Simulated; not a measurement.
The system is BIr.

```
Ir B
1.0
     3.04211    0.00000    0.00000
    -1.52105    2.63454    0.00000
     0.00000    0.00000    2.70297
Ir B
1 1
Direct
  0.66667 0.33333 0.00000
  0.00000 0.00000 0.50000
```

The cell comes from a database or a generator and needn't be the stable form of this composition.

- Program: an electronic-structure code
- Task: relaxation of cell and atoms
- Functional: HSE06
- Potentials or basis: built-in PAW
- Cutoff: 420 eV (not typed: the program's choice for these potentials)
- k mesh: 5 × 5 × 5
- Occupations: fermi-dirac, width 0.05 eV
- Spin: no spin polarisation

At the start: volume 10.83 Å³/atom.

Q: Where does the relaxation end?

A: It ends after 6 steps and the volume is 10.58 Å³/atom (-2.3 %); space group P-6m2 (No. 187, to 0.05 Å).

Step by step:
```
step  energy change (eV)  largest force (eV/Å)  volume (Å³)
   1              0.0000                0.0000        21.66
   2             -0.0103                0.0000        20.98
   3             -0.0119                0.0000        21.17
   4             -0.0120                0.0000        21.18
   5             -0.0121                0.0000        21.17
   6             -0.0117                0.0000        21.17
```

Final structure:
```
CELL_PARAMETERS angstrom
3.01593 0.00000 0.00000
-1.50797 2.61187 0.00000
0.00000 0.00000 2.68712
ATOMIC_POSITIONS crystal
Ir 0.66667 0.33333 0.00000
B 0.00000 0.00000 0.50000
```

Caveat: the k mesh is coarse (spacing up to 0.48 Å⁻¹), so the values aren't converged, least of all with exact exchange; the plane-wave basis is chosen anew once the cell has moved, so the energies of steps on either side of that aren't comparable; the PAW data sets come from PBE, with cores solved anew for the run's functional, which leaves a small shift of forces and pressure.

Run time: the HSE06 cell relaxation behind this (2 atoms in its input) took 24 s (wall time) on one NVIDIA H100 GPU, with 2 threads of AMD EPYC 7R13 (Zen 3). The host was shared, so the time is rough. The program was a development build.
